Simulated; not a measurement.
# GaBr− (doublet): from a generated start to a stationary point

Aim: relax a generated start of GaBr− (doublet) and see which bonds hold.

Program: an electronic-structure code, Gaussian basis. Level of theory: UKS PBE0/def2-TZVPD. These are calculated values, not measurements.

### 1 The system as given

2 atoms, charge -1, spin multiplicity 2.

Atoms are counted from 1 here; the program's logs count them from 0.

Bond lengths: Ga1–Br2 2.251 Å.

The start is set by covalent radii. Sticks and bond lists go by distance. No spin-orbit coupling is included. 

### 2 The run

The input, in.yaml:

```yaml
crystal:
  periodic: [false, false, false]
  atoms:
    - {symbol: Ga, position_ang: [0.000000, 0.000000, 0.000000]}
    - {symbol: Br, position_ang: [0.000000, 0.000000, 2.250600]}
basis:
  gaussian: {orbitals: def2-TZVPD}
total_charge: -1
magnetization: {spin_polarized: true, initial_magnetization: 1}
hamiltonian: {xc: pbe0}
relax: {f_tol: 0.004, max_steps: 80}
```

Started as:

```bash
> dft run in.yaml --threads 1 --pin off --events-out ev --progress --plain --max-ram 2176MiB
```

What it wrote, cut to the lines that bear on the results:

```text
Functional definition: PBE0
  name "PBE0"
  cite "Adamo & Barone, J. Chem. Phys. 110, 6158 (1999) doi:10.1063/1.478522"
  cite "Perdew, Burke & Ernzerhof, Phys. Rev. Lett. 77, 3865 (1996) doi:10.1103/PhysRevLett.77.3865"
  parent pbe
[...]
777 factors; integrals over basis functions are off by at most 3.9e-4 eV
[...]
mean field -122411.03103604 eV, -4498.5224173976 hartree, gradient 8.8e-6 eV, S^2 0.754913; 5 other end points of the search recorded, 0 dependent functions left out
[...]
reference -122411.03106202 eV, -4498.5224183524 hartree; 34, 33 occupied and 77, 78 virtual orbitals, 777 factors
relax step   1: F+E_penalty+E_count = -122411.03103604 eV  Δ(F+E_penalty+E_count) = +0.000e0 eV  max|allowed force component| = 2.827e0 eV/Å  Δτ_max = 0.0000 Å  (201 SCF iters, accepted)
[...]
relax step   4: F+E_penalty+E_count = -122411.40683775 eV  Δ(F+E_penalty+E_count) = -3.074e-3 eV  max|allowed force component| = 2.866e-2 eV/Å  Δτ_max = 0.0233 Å  (37 SCF iters, accepted)
[...]
relax step   5: F+E_penalty+E_count = -122411.40694512 eV  Δ(F+E_penalty+E_count) = -1.074e-4 eV  max|allowed force component| = 1.542e-4 eV/Å  Δτ_max = 0.0037 Å  (31 SCF iters, accepted)
777 factors; integrals over basis functions are off by at most 4.0e-4 eV
[...]
mean field -122411.40694512 eV, -4498.5362318014 hartree, gradient 1.8e-5 eV, S^2 0.754487; 3 other end points of the search recorded, 0 dependent functions left out
[...]
reference -122411.40697332 eV, -4498.5362328379 hartree; 34, 33 occupied and 77, 78 virtual orbitals, 777 factors
Total energy: -122411.40697332 eV, -4498.5362328379 hartree
Atom 0 at     0.000000     0.000000    -0.169629 Å, force    -0.000000     0.000000    -0.000154 eV/Å
Atom 1 at    -0.000000    -0.000000     2.420229 Å, force     0.000000    -0.000000     0.000154 eV/Å
Dipole moment:     0.000000    -0.000000     0.209372 e Å
```

It took 68 s on 1 thread of Intel Xeon Platinum 8259CL at 2.50GHz, shared host; peak memory 0.37 GiB.

The steps of the relaxation:

```tsv
step	energy from step 1 (eV)	largest force component (eV/Å)
1	0.0000	2.8270
2	-0.3157	0.8591
3	-0.3727	0.1668
4	-0.3758	0.0287
5	-0.3759	0.0002
```

The bond:

```tsv
bond	before (Å)	after (Å)	change (Å)
Ga1–Br2	2.251	2.590	+0.339
```

Mulliken charges at the end point, from the report:

```tsv
atom	value (e)
Ga1	-0.32
Br2	-0.68
```

At the end: Bond lengths: Ga1–Br2 2.590 Å.

### 3 What came out

```
                  quantity            value
                     steps                5
             energy gained         0.376 eV
shift from the start (rms)          0.170 Å
              total energy  -122411.4070 eV
                      ⟨S²⟩            0.754
```

The bonds of the start are those of the end. Ga1–Br2 went from 2.251 to 2.590 Å. 
